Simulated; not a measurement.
# ZrO2: a point defect seen from the nuclei (As on an O site), part 2 of 3

Aim: the field gradients at and around a point defect: As on an O site in ZrO2, cell charge -1. The cell is a supercell built from a computed entry of the Materials Project. Planned: a single point, then a relaxation, then a check of chi_scale with grid with n_extra_bands.

DFT, PBE, plane-wave PAW, default files, scalar-relativistic, as far as a step names no other. The steps go on from the part before.

## (3) Ions relaxed

Edit input.yaml of step 2 so:

```diff
@@ -45,5 +45,4 @@
     contact_densities: true
-  write_density: true
-  write_potential: true
-  elf: true
-  volumetric_format: npy
+relax:
+  f_tol: 0.03
+  max_steps: 40
```

Launch:

```
$ dft run input.yaml --threads 1 --pin off --max-ram 2560MiB --backend cpu --events-out ev --progress --plain --runs-dir out
```

Log:

```text
Warning: output.stress: scf.convergence.dr2_threshold = 1e-7 eV (the SCF's general default) is looser than the 2.4e-9 eV advised for a printed stress (1e-10 eV for each atom of the cell: 24). What an SCF threshold leaves in a stress goes as its square root, and in the free energy as the threshold itself, and one threshold admits the most on a small cell: of the crystals measured, under no hybrid functional and no lock of the moments, on runs that ended without the residual-converged pass, on stresses that held no estimate of that error, the worst erred by over 100 MPa in a component at 1e-7 eV an atom and by under 5 at 1e-10. Every solve of this run answers to scf.convergence.dr2_threshold, and the tensor of one is reported: a single SCF on the reported geometry and on this run's grids (its basis.xc_grid and basis.ecutrho_ratio typed), with scf.convergence.dr2_threshold at 2.4e-9 eV or tighter, prints it and tightens no other solve. Else set scf.convergence.dr2_threshold to 2.4e-9 eV or tighter. The threshold is an SCF's pass mark: one that does not reach it within its budget of iterations ends unconverged, or closes short of it on a stop that the run arms, and scf.convergence.dr2_threshold's page says what that costs each kind of run
Warning: RAYON_NUM_THREADS=1 ignored (pool sized by the plan → 1); use --threads N
Zr: output.efg is read without spin–orbit coupling, which moves field gradients at and beside such atoms by some per cent and up to a factor of two; PAW files take it under magnetization.noncollinear and magnetization.spin_orbit
Engine: dft, x86_64-unknown-linux-gnu
Pseudopotentials: kind: paw
Pseudopotential: Zr, paw, valence charge 12, recommended cutoff 420 eV (normal), Zr.paw
Pseudopotential: As, paw, valence charge 15, recommended cutoff 420 eV (normal), As.paw
Pseudopotential: O, paw, valence charge 6, recommended cutoff 420 eV (normal), O.paw
Functional definition: PBE
  parameter kappa = 0.804
  parameter beta = 0.06672455060314922
  exchange = pbe_x(kappa = kappa, mu = beta*pi^2/3)
  correlation = pbe_c(beta = beta)
Crystal: 24 atoms, lattice volume = 263.767 Å³
Basis set: ecut = 420 eV, 5065 PW (Γ), exchange–correlation on 100×100×100 points (8 copies of the dense FFT grid, shifted against one another)
Bands: 125, of which v1, the nominal top of the filled ones, is band 101 counted from 1 (100 counted from 0)
Symmetry: 24 space group operations
Space group: F-43m (ITA 216), of the structure as read, at distance tolerance 6.4e-5 Å
k-points: 4 of 27 (time reversal used)
Non-local potential: Zr, projectors of the file, l = 0: 3, l = 1: 2, l = 2: 2, l = 3: 2
Non-local potential: As, projectors of the file, l = 0: 2, l = 1: 2, l = 2: 3, l = 3: 1
Non-local potential: O, projectors of the file, l = 0: 2, l = 1: 2, l = 2: 1
PAW form: soft (Blöchl's): semilocal exchange-correlation on the pseudo side does not see the compensation charge
PAW one-centre angular grid: Zr, 590 points (default); XC on 64 Gauss nodes
PAW one-centre angular grid: As, 590 points (default); XC on 64 Gauss nodes
PAW one-centre angular grid: O, 110 points (default); XC on 64 Gauss nodes
Initial density: superposition of atomic densities (neutral atoms scaled as one to the charged cell's electrons: chi_scale 0, normalization atom), corrected by the library's trained network
Initial wavefunctions: pseudopotential atomic-orbital guess
Functional: x = pbe(κ = 0.804, μ = 0.2195149727645171), c = pbe(β = 0.06672455060314922)
SCF iter   1: F=—  HF=-46852.605076 eV  |F-HF|=—  |Δ(HF+E_count)|=         —  Δρ=1.02e-2  dr2=3.50e-1  ethr=1.77e-3  ⟨swp⟩=5.8  Hψ=1840  notcnv=0  defer=21
preconditioner: auto → Resta (q_TF=auto, 2.610 Å⁻¹)  ε∞=4.4  [insulator: Δε(μ)=2.107 eV  Ē_g=16.440 eV  σ=0.010 eV  W_gap=1.00  n_scr=64 (ndim 8)  ℏωp=30.3 eV  f_vac=0.022  D(μ)=0.00/eV (n_scr^D=0)  ε∞_Penn≈4.4]
SCF iter   2: F=—  HF=-46852.518916 eV  |F-HF|=—  |Δ(HF+E_count)|=   8.62e-2  Δρ=4.89e-3  dr2=5.84e-2  ethr=1.73e-4  ⟨swp⟩=2.5  Hψ=820  notcnv=0  defer=66
SCF iter   3: F=—  HF=-46852.505167 eV  |F-HF|=—  |Δ(HF+E_count)|=   1.37e-2  Δρ=2.06e-3  dr2=1.44e-2  ethr=2.89e-5  ⟨swp⟩=3.5  Hψ=825  notcnv=0  defer=66
SCF iter   4: F=—  HF=-46852.503136 eV  |F-HF|=—  |Δ(HF+E_count)|=   2.03e-3  Δρ=6.43e-4  dr2=9.90e-4  ethr=7.15e-6  ⟨swp⟩=2.0  Hψ=704  notcnv=0  defer=66
SCF iter   5: F=—  HF=-46852.503285 eV  |F-HF|=—  |Δ(HF+E_count)|=   1.50e-4  Δρ=3.81e-4  dr2=3.10e-4  ethr=4.90e-7  ⟨swp⟩=2.0  Hψ=827  notcnv=0  defer=66
SCF iter   6: F=-46852.503251 eV  HF=-46852.503236 eV  |F-HF|=1.52e-5  |Δ(HF+E_count)|=   4.96e-5  Δρ=8.17e-5  dr2=1.82e-5  ethr=1.11e-8  ⟨swp⟩=3.0  Hψ=1775  notcnv=0
SCF 1 converged in 6 iterations: F = -46852.503251 eV  dr2 = 1.82e-5
relax step   1: F+E_penalty+E_count = -46852.50325110 eV  Δ(F+E_penalty+E_count) = +0.000e0 eV  max|allowed force component| = 3.704e0 eV/Å  Δτ_max = 0.0000 Å  (6 SCF iters, dr2 threshold 2.25e-5 eV, accepted)
Initial density: handed on by an earlier stage of this run
Initial wavefunctions: those handed on with the density
iter 1 solved again at ethr=4.63e-4 eV; its pass at ethr=3.10e-3 eV (dr2=9.34e-1 eV) is discarded
SCF iter   1: F=—  HF=-46854.570853 eV  |F-HF|=—  |Δ(HF+E_count)|=         —  Δρ=1.84e-2  dr2=9.35e-1  ethr=4.63e-4  ⟨swp⟩=1.0  Hψ=2127  notcnv=0  defer=49
preconditioner: auto → Resta (q_TF=auto, 2.610 Å⁻¹)  ε∞=4.4  [insulator: Δε(μ)=1.192 eV  Ē_g=16.474 eV  σ=0.010 eV  W_gap=1.00  n_scr=64 (ndim 8)  ℏωp=30.3 eV  f_vac=0.017  D(μ)=0.00/eV (n_scr^D=0)  ε∞_Penn≈4.4]
SCF iter   2: F=—  HF=-46854.411682 eV  |F-HF|=—  |Δ(HF+E_count)|=   1.59e-1  Δρ=7.95e-3  dr2=1.12e-1  ethr=4.63e-4  ⟨swp⟩=2.5  Hψ=819  notcnv=0  defer=49
SCF iter   3: F=—  HF=-46854.400737 eV  |F-HF|=—  |Δ(HF+E_count)|=   1.09e-2  Δρ=3.70e-3  dr2=2.34e-2  ethr=5.53e-5  ⟨swp⟩=2.2  Hψ=968  notcnv=0  defer=77
SCF iter   4: F=—  HF=-46854.400636 eV  |F-HF|=—  |Δ(HF+E_count)|=   1.01e-4  Δρ=9.75e-4  dr2=2.28e-3  ethr=1.16e-5  ⟨swp⟩=3.0  Hψ=705  notcnv=0  defer=77
SCF iter   5: F=—  HF=-46854.401073 eV  |F-HF|=—  |Δ(HF+E_count)|=   4.37e-4  Δρ=4.90e-4  dr2=6.09e-4  ethr=1.13e-6  ⟨swp⟩=2.0  Hψ=814  notcnv=0  defer=77
SCF iter   6: F=—  HF=-46854.401053 eV  |F-HF|=—  |Δ(HF+E_count)|=   2.03e-5  Δρ=1.52e-4  dr2=4.50e-5  ethr=4.95e-8  ⟨swp⟩=2.0  Hψ=1714  notcnv=0
SCF iter   7: F=-46854.401072 eV  HF=-46854.401080 eV  |F-HF|=7.56e-6  |Δ(HF+E_count)|=   2.66e-5  Δρ=7.14e-5  dr2=1.18e-5  ethr=2.23e-8  ⟨swp⟩=3.0  Hψ=1324  notcnv=0
SCF 2 converged in 7 iterations: F = -46854.401072 eV  dr2 = 1.18e-5
relax step   2: F+E_penalty+E_count = -46854.40107215 eV  Δ(F+E_penalty+E_count) = -1.898e0 eV  max|allowed force component| = 1.325e0 eV/Å  Δτ_max = 0.1705 Å  (7 SCF iters, dr2 threshold 1.00e-4 eV, accepted)
SCF iter   1: F=—  HF=-46854.948409 eV  |F-HF|=—  |Δ(HF+E_count)|=         —  Δρ=5.62e-3  dr2=5.40e-2  ethr=7.06e-4  ⟨swp⟩=4.0  Hψ=978  notcnv=0  defer=76
preconditioner: auto → Resta (q_TF=auto, 2.610 Å⁻¹)  ε∞=4.4  [insulator: Δε(μ)=1.822 eV  Ē_g=16.495 eV  σ=0.010 eV  W_gap=1.00  n_scr=64 (ndim 8)  ℏωp=30.3 eV  f_vac=0.017  D(μ)=0.00/eV (n_scr^D=0)  ε∞_Penn≈4.4]
SCF iter   2: F=—  HF=-46854.940752 eV  |F-HF|=—  |Δ(HF+E_count)|=   7.66e-3  Δρ=2.62e-3  dr2=8.62e-3  ethr=2.67e-5  ⟨swp⟩=2.5  Hψ=853  notcnv=0  defer=76
SCF iter   3: F=—  HF=-46854.940707 eV  |F-HF|=—  |Δ(HF+E_count)|=   4.42e-5  Δρ=1.20e-3  dr2=1.97e-3  ethr=4.27e-6  ⟨swp⟩=2.0  Hψ=816  notcnv=0  defer=76
SCF iter   4: F=—  HF=-46854.940771 eV  |F-HF|=—  |Δ(HF+E_count)|=   6.35e-5  Δρ=2.46e-4  dr2=1.50e-4  ethr=9.76e-7  ⟨swp⟩=2.0  Hψ=689  notcnv=0  defer=76
SCF iter   5: F=-46854.940804 eV  HF=-46854.940809 eV  |F-HF|=5.73e-6  |Δ(HF+E_count)|=   3.85e-5  Δρ=7.64e-5  dr2=1.34e-5  ethr=4.95e-8  ⟨swp⟩=2.0  Hψ=1712  notcnv=0
SCF 3 converged in 5 iterations: F = -46854.940804 eV  dr2 = 1.34e-5
relax step   3: F+E_penalty+E_count = -46854.94080367 eV  Δ(F+E_penalty+E_count) = -5.397e-1 eV  max|allowed force component| = 5.252e-1 eV/Å  Δτ_max = 0.0445 Å  (5 SCF iters, dr2 threshold 1.00e-4 eV, accepted)
[... 8 lines left out ...]
relax step   4: F+E_penalty+E_count = -46855.06259797 eV  Δ(F+E_penalty+E_count) = -1.218e-1 eV  max|allowed force component| = 1.312e-1 eV/Å  Δτ_max = 0.0431 Å  (6 SCF iters, dr2 threshold 3.53e-5 eV, accepted)
[... 7 lines left out ...]
relax step   5: F+E_penalty+E_count = -46855.06694503 eV  Δ(F+E_penalty+E_count) = -4.347e-3 eV  max|allowed force component| = 2.782e-2 eV/Å  Δτ_max = 0.0069 Å  (5 SCF iters, dr2 threshold 1.08e-6 eV, accepted)
iter 1 solved again at ethr=1.66e-10 eV; its pass at ethr=3.10e-3 eV (dr2=3.36e-7 eV) is discarded
SCF iter   1: F=—  HF=-46855.066437 eV  |F-HF|=—  |Δ(HF+E_count)|=         —  Δρ=1.21e-5  dr2=3.36e-7  ethr=1.66e-10  ⟨swp⟩=1.0  Hψ=1184  notcnv=0  defer=76
SCF iter   2: F=—  HF=-46855.066945 eV  |F-HF|=—  |Δ(HF+E_count)|=   5.08e-4  Δρ=6.78e-6  dr2=1.07e-7  ethr=1.66e-10  ⟨swp⟩=2.2  Hψ=831  notcnv=0  defer=76
SCF iter   3: F=-46855.066945 eV  HF=-46855.066945 eV  |F-HF|=2.26e-8  |Δ(HF+E_count)|=   1.78e-8  Δρ=3.68e-6  dr2=3.70e-8  ethr=4.95e-11  ⟨swp⟩=3.0  Hψ=1324  notcnv=0
SCF 6 converged in 3 iterations: F = -46855.066945 eV  dr2 = 3.70e-8
relax step   6: F+E_penalty+E_count = -46855.06694513 eV  Δ(F+E_penalty+E_count) = -1.006e-7 eV  max|allowed force component| = 2.783e-2 eV/Å  Δτ_max = 0.0000 Å  (3 SCF iters, accepted)
NSCF: frozen V_eff on 4 k-points
the band table was solved once a step of the walk had ended and its energy, with any forces and stress, was formed, with the checks that follow a solve (2321 applications of the Hamiltonian). They found nothing against the state; the energy, forces and stress were not computed again (output.eigenvalues in the input reference)
SCF converged after 3 iterations
Free energy (F): -46855.066945 eV
Harris-Foulkes:  -46855.066945 eV  (|F-HF|=2.26e-8)
Internal energy: -46855.066945 eV  (E = F + TS)
E sigma→0 (E₀):  -46855.066945 eV
Fermi energy:    15.217422 eV
--- Per-component energies (eV) ---
[... 15 lines left out ...]
--- Forces (eV/Å), atoms counted from 1 ---
  atom   1  Zr     0.00713290     0.00713290     0.00713290
  atom   2  Zr    -0.00713290    -0.00713290     0.00713290
  atom   3  Zr    -0.00713290     0.00713290    -0.00713290
  atom   4  Zr     0.00118876    -0.00118876    -0.00118876
  atom   5  Zr     0.00713290    -0.00713290    -0.00713290
  atom   6  Zr    -0.00118876     0.00118876    -0.00118876
  atom   7  Zr    -0.00118876    -0.00118876     0.00118876
  atom   8  Zr     0.00118876     0.00118876     0.00118876
  atom   9  As    -0.00000000     0.00000000     0.00000000
  atom  10  O     -0.00000000     0.00000000    -0.01375074
  atom  11  O     -0.00000000    -0.01375074     0.00000000
  atom  12  O      0.01375074     0.00000000    -0.00000000
  atom  13  O     -0.01375074     0.00000000     0.00000000
  atom  14  O     -0.00000000     0.01375074    -0.00000000
  atom  15  O     -0.00000000    -0.00000000     0.01375074
  atom  16  O     -0.00000000     0.00000000    -0.00000000
  atom  17  O      0.00000000    -0.00000000    -0.00000000
  atom  18  O      0.00000000    -0.00000000    -0.02783186
  atom  19  O      0.00000000    -0.02783186     0.00000000
  atom  20  O      0.02783186    -0.00000000    -0.00000000
  atom  21  O     -0.02783186    -0.00000000    -0.00000000
  atom  22  O      0.00000000     0.02783186     0.00000000
  atom  23  O      0.00000000    -0.00000000     0.02783186
  atom  24  O     -0.00000000     0.00000000     0.00000000
  max |Σ_I F_I| component: 6.13e-17 eV/Å
--- Stress (GPa, compression-positive) ---
       20.957439       0.000000      -0.000000
       -0.000000      20.957439       0.000000
       -0.000000       0.000000      20.957439
  P = ⅓ Tr σ = 20.9574 GPa (209.574 kbar)
--- PAW observables at the nuclei: V_zz in 10²¹ V/m², potentials from the cell's mean, atoms counted from 1 ---
  atom   1  Zr V_zz =    -8.196253   η = 0.0000   by run symmetry: allowed   C_q = +34.8805 MHz
            electrostatic potential = -5927.958148 V   contact ρ = 490526.214391 e/Å³
  atom   2  Zr V_zz =    -8.196253   η = 0.0000   by run symmetry: allowed   C_q = +34.8805 MHz
            electrostatic potential = -5927.958148 V   contact ρ = 490526.214391 e/Å³
  atom   3  Zr V_zz =    -8.196253   η = 0.0000   by run symmetry: allowed   C_q = +34.8805 MHz
            electrostatic potential = -5927.958148 V   contact ρ = 490526.214391 e/Å³
  atom   4  Zr V_zz =    +0.119886   η = 0.0000   by run symmetry: allowed   C_q = -0.5102 MHz
            electrostatic potential = -5927.635798 V   contact ρ = 490527.916006 e/Å³
  atom   5  Zr V_zz =    -8.196253   η = 0.0000   by run symmetry: allowed   C_q = +34.8805 MHz
            electrostatic potential = -5927.958148 V   contact ρ = 490526.214391 e/Å³
  atom   6  Zr V_zz =    +0.119886   η = 0.0000   by run symmetry: allowed   C_q = -0.5102 MHz
            electrostatic potential = -5927.635798 V   contact ρ = 490527.916006 e/Å³
  atom   7  Zr V_zz =    +0.119886   η = 0.0000   by run symmetry: allowed   C_q = -0.5102 MHz
            electrostatic potential = -5927.635798 V   contact ρ = 490527.916006 e/Å³
  atom   8  Zr V_zz =    +0.119886   η = 0.0000   by run symmetry: allowed   C_q = -0.5102 MHz
            electrostatic potential = -5927.635798 V   contact ρ = 490527.916006 e/Å³
  atom   9  As V_zz =    +0.000000   η = 0.0000   by run symmetry: forbidden   C_q = +0.0000 MHz
            electrostatic potential = -4523.045359 V   contact ρ = 235498.658803 e/Å³
  atom  10  O  V_zz =    +0.550983   η = 0.2892   by run symmetry: allowed   C_q = -0.3408 MHz
            electrostatic potential = -629.792232 V   contact ρ = 2156.574476 e/Å³
  atom  11  O  V_zz =    +0.550983   η = 0.2892   by run symmetry: allowed   C_q = -0.3408 MHz
            electrostatic potential = -629.792232 V   contact ρ = 2156.574476 e/Å³
  atom  12  O  V_zz =    +0.550983   η = 0.2892   by run symmetry: allowed   C_q = -0.3408 MHz
            electrostatic potential = -629.792232 V   contact ρ = 2156.574476 e/Å³
  atom  13  O  V_zz =    +0.550983   η = 0.2892   by run symmetry: allowed   C_q = -0.3408 MHz
            electrostatic potential = -629.792232 V   contact ρ = 2156.574476 e/Å³
  atom  14  O  V_zz =    +0.550983   η = 0.2892   by run symmetry: allowed   C_q = -0.3408 MHz
            electrostatic potential = -629.792232 V   contact ρ = 2156.574476 e/Å³
  atom  15  O  V_zz =    +0.550983   η = 0.2892   by run symmetry: allowed   C_q = -0.3408 MHz
            electrostatic potential = -629.792232 V   contact ρ = 2156.574476 e/Å³
  atom  16  O  V_zz =    +0.000000   η = 0.0000   by run symmetry: forbidden   C_q = -0.0000 MHz
            electrostatic potential = -630.428820 V   contact ρ = 2156.709960 e/Å³
  atom  17  O  V_zz =    +0.000000   η = 0.0000   by run symmetry: forbidden   C_q = -0.0000 MHz
            electrostatic potential = -630.023489 V   contact ρ = 2156.680010 e/Å³
  atom  18  O  V_zz =    +1.112781   η = 0.7796   by run symmetry: allowed   C_q = -0.6883 MHz
            electrostatic potential = -630.173917 V   contact ρ = 2157.039201 e/Å³
  atom  19  O  V_zz =    +1.112781   η = 0.7796   by run symmetry: allowed   C_q = -0.6883 MHz
            electrostatic potential = -630.173917 V   contact ρ = 2157.039201 e/Å³
  atom  20  O  V_zz =    +1.112781   η = 0.7796   by run symmetry: allowed   C_q = -0.6883 MHz
            electrostatic potential = -630.173917 V   contact ρ = 2157.039201 e/Å³
  atom  21  O  V_zz =    +1.112781   η = 0.7796   by run symmetry: allowed   C_q = -0.6883 MHz
            electrostatic potential = -630.173917 V   contact ρ = 2157.039201 e/Å³
  atom  22  O  V_zz =    +1.112781   η = 0.7796   by run symmetry: allowed   C_q = -0.6883 MHz
            electrostatic potential = -630.173917 V   contact ρ = 2157.039201 e/Å³
  atom  23  O  V_zz =    +1.112781   η = 0.7796   by run symmetry: allowed   C_q = -0.6883 MHz
            electrostatic potential = -630.173917 V   contact ρ = 2157.039201 e/Å³
  atom  24  O  V_zz =    -0.000000   η = 0.0000   by run symmetry: forbidden   C_q = +0.0000 MHz
            electrostatic potential = -629.235777 V   contact ρ = 2157.128104 e/Å³
--- Band table (eV) ---
[... 4 lines left out ...]
--- Relaxed structure (6 steps of the walk, 6 accepted, 0 SCFs on fresh bases) ---
  F+E_penalty+E_count = -46855.06694513 eV   max|allowed force component| = 2.783e-2 eV/Å
  atoms:
    - { symbol: Zr, position: [-0.008327223844861488, -0.008327223844861488, -0.008327223844861491] }
    - { symbol: Zr, position: [-0.008327223844861486, -0.008327223844861486, 0.5249816715345845] }
    - { symbol: Zr, position: [-0.008327223844861509, 0.5249816715345845, -0.008327223844861509] }
    - { symbol: Zr, position: [-0.007790076327859413, 0.5025966921092865, 0.5025966921092865] }
    - { symbol: Zr, position: [0.5249816715345845, -0.008327223844861509, -0.008327223844861509] }
    - { symbol: Zr, position: [0.5025966921092865, -0.007790076327859413, 0.5025966921092865] }
    - { symbol: Zr, position: [0.5025966921092865, 0.5025966921092865, -0.007790076327859385] }
    - { symbol: Zr, position: [0.5025966921092865, 0.5025966921092865, 0.5025966921092865] }
    - { symbol: As, position: [0.125, 0.125, 0.125] }
    - { symbol: O, position: [0.12070228391610377, 0.12070228391610377, 0.6292977160838962] }
    - { symbol: O, position: [0.12070228391610377, 0.6292977160838962, 0.12070228391610377] }
    - { symbol: O, position: [0.12070228391610371, 0.6292977160838962, 0.6292977160838962] }
    - { symbol: O, position: [0.6292977160838962, 0.12070228391610377, 0.12070228391610377] }
    - { symbol: O, position: [0.6292977160838962, 0.12070228391610371, 0.6292977160838962] }
    - { symbol: O, position: [0.6292977160838962, 0.6292977160838962, 0.12070228391610371] }
    - { symbol: O, position: [0.625, 0.625, 0.625] }
    - { symbol: O, position: [0.375, 0.375, 0.375] }
    - { symbol: O, position: [0.38871726840136567, 0.38871726840136567, 0.8612827315986346] }
    - { symbol: O, position: [0.38871726840136567, 0.8612827315986346, 0.38871726840136567] }
    - { symbol: O, position: [0.3887172684013659, 0.8612827315986343, 0.8612827315986343] }
    - { symbol: O, position: [0.8612827315986346, 0.38871726840136567, 0.38871726840136567] }
    - { symbol: O, position: [0.8612827315986343, 0.3887172684013659, 0.8612827315986343] }
    - { symbol: O, position: [0.8612827315986343, 0.8612827315986343, 0.3887172684013659] }
    - { symbol: O, position: [0.8750000000000001, 0.8750000000000001, 0.8750000000000001] }
--- Löwdin populations: 24 sites ---
  site symbol       q [e]
     0     Zr     10.8045
     1     Zr     10.8045
     2     Zr     10.8045
     3     Zr     10.5907
     4     Zr     10.8045
     5     Zr     10.5907
     6     Zr     10.5907
     7     Zr     10.5907
     8     As     15.2688
     9      O      6.6896
    10      O      6.6896
    11      O      6.6896
    12      O      6.6896
    13      O      6.6896
    14      O      6.6896
    15      O      6.6557
    16      O      6.7503
    17      O      6.6959
    18      O      6.6959
    19      O      6.6959
    20      O      6.6959
    21      O      6.6959
    22      O      6.6959
    23      O      6.5954
  spilling = 0.004141 (of n_electrons = 202.000000)
```

It took 34 s on 1 thread of an x86-64 CPU, shared host; peak memory 0.76 GiB.

Step by step:

```
step  energy change (eV)  largest force component (eV/Å)
   1              0.0000                           3.704
   2             -1.8978                           1.325
   3             -2.4376                           0.525
   4             -2.5593                           0.131
   5             -2.5637                           0.028
   6             -2.5637                           0.028
```

Largest displacement: 0.147 Å (atom 1 and its like, Zr); mean 0.078 Å.

The run ends with gap on the mesh 1.86 eV, largest force 0.028 eV/Å, pressure 21.0 GPa.

What changed since step 2 (V_zz in 10²¹ V/m²):

```csv
site,atoms,"V_zz, PBE","V_zz, PBE relaxed","η, PBE","η, PBE relaxed"
As,9,0.00,0.00,–,–
Zr1,"1, 2, 3, …",-4.91,-8.20,0.00,0.00
O18,"18, 19, 20, …",0.27,1.11,0.27,0.78
O10,"10, 11, 12, …",0.22,0.55,0.06,0.29
Zr4,"4, 6, 7, …",0.57,0.12,0.00,0.00
O17,17,0.00,0.00,–,–
O24,24,0.00,0.00,–,–
O16,16,0.00,0.00,–,–
```

Site by site (atoms counted from 1):

| site | atoms | distance from the defect (Å) | V_zz (10²¹ V/m²) | η | C_Q (MHz) |
| --- | --- | --- | --- | --- | --- |
| As | 9 | 0.00 | 0.00 | – | 0 (⁷⁵As) |
| Zr1 | 1, 2, 3, 5 | 2.35 | -8.20 | 0.00 | 34.9 (⁹¹Zr) |
| O18 | 18, 19, 20, 21, … | 2.68 | 1.11 | 0.78 | -0.688 (¹⁷O) |
| O10 | 10, 11, 12, 13, … | 3.60 | 0.55 | 0.29 | -0.341 (¹⁷O) |
| Zr4 | 4, 6, 7, 8 | 4.23 | 0.12 | 0.00 | -0.510 (⁹¹Zr) |
| O17 | 17 | 4.41 | 0.00 | – | 0 (¹⁷O) |
| O24 | 24 | 4.41 | 0.00 | – | 0 (¹⁷O) |
| O16 | 16 | 5.09 | 0.00 | – | 0 (¹⁷O) |

Direction of the V_zz axis (Cartesian unit vector):

| site | atom | x | y | z |
| --- | --- | --- | --- | --- |
| Zr1 | 1 | 0.58 | 0.58 | 0.58 |
| Zr4 | 4 | 0.58 | -0.58 | -0.58 |
| O10 | 10 | 0.00 | 0.00 | 1.00 |
| O18 | 18 | -0.71 | 0.71 | 0.00 |

The sizes of the gradients above 0.15 moved by over a factor of two in the median, over a factor of two at the site that moves most (small gradients counted from 0.15; O18, 0.27 to 1.11).

[end of part 2 of 3]
